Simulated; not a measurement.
A run of the program:

Contents of input.yaml:

```yaml
crystal:
  lattice:
    - [2.9263865524, 0.0, 0.0]
    - [-1.4631932762, 2.5343250957, 0.0]
    - [0.0, 0.0, 4.42760443]
  atoms:
    - { symbol: Ag, position: [0.6666666667, 0.3333333333, 0.0] }
    - { symbol: Al, position: [0.0, 0.0, 0.5] }
hamiltonian:
  xc: b3lyp
  pseudopotentials: { kind: paw }
kpoints:
  mp_grid: { grid: [6, 6, 4] }
scf:
  occupations: { method: fermi_dirac, width: 0.05 }
output:
  forces: true
  stress: true
  eigenvalues: true
  write_density: true
  write_potential: true
  elf: true
  volumetric_format: npy
```

Potentials or basis: built-in PAW.

Launch:

```console
$ dft run input.yaml --threads 2 --pin off --max-ram 5632MiB --backend cpu --events-out ev --progress --plain --runs-dir out
```

Hardware: 2 threads of Intel(R) Xeon(R) Processor @ 2.70GHz, with other jobs on the host.

Q: How long does it take, and how much memory?

A: Run time: 15 s on 2 threads of Intel(R) Xeon(R) Processor @ 2.70GHz, with other jobs on the host, peak memory 0.89 GiB. Counts: scf iterations 22, plane waves 627, k points 21, bands 15.
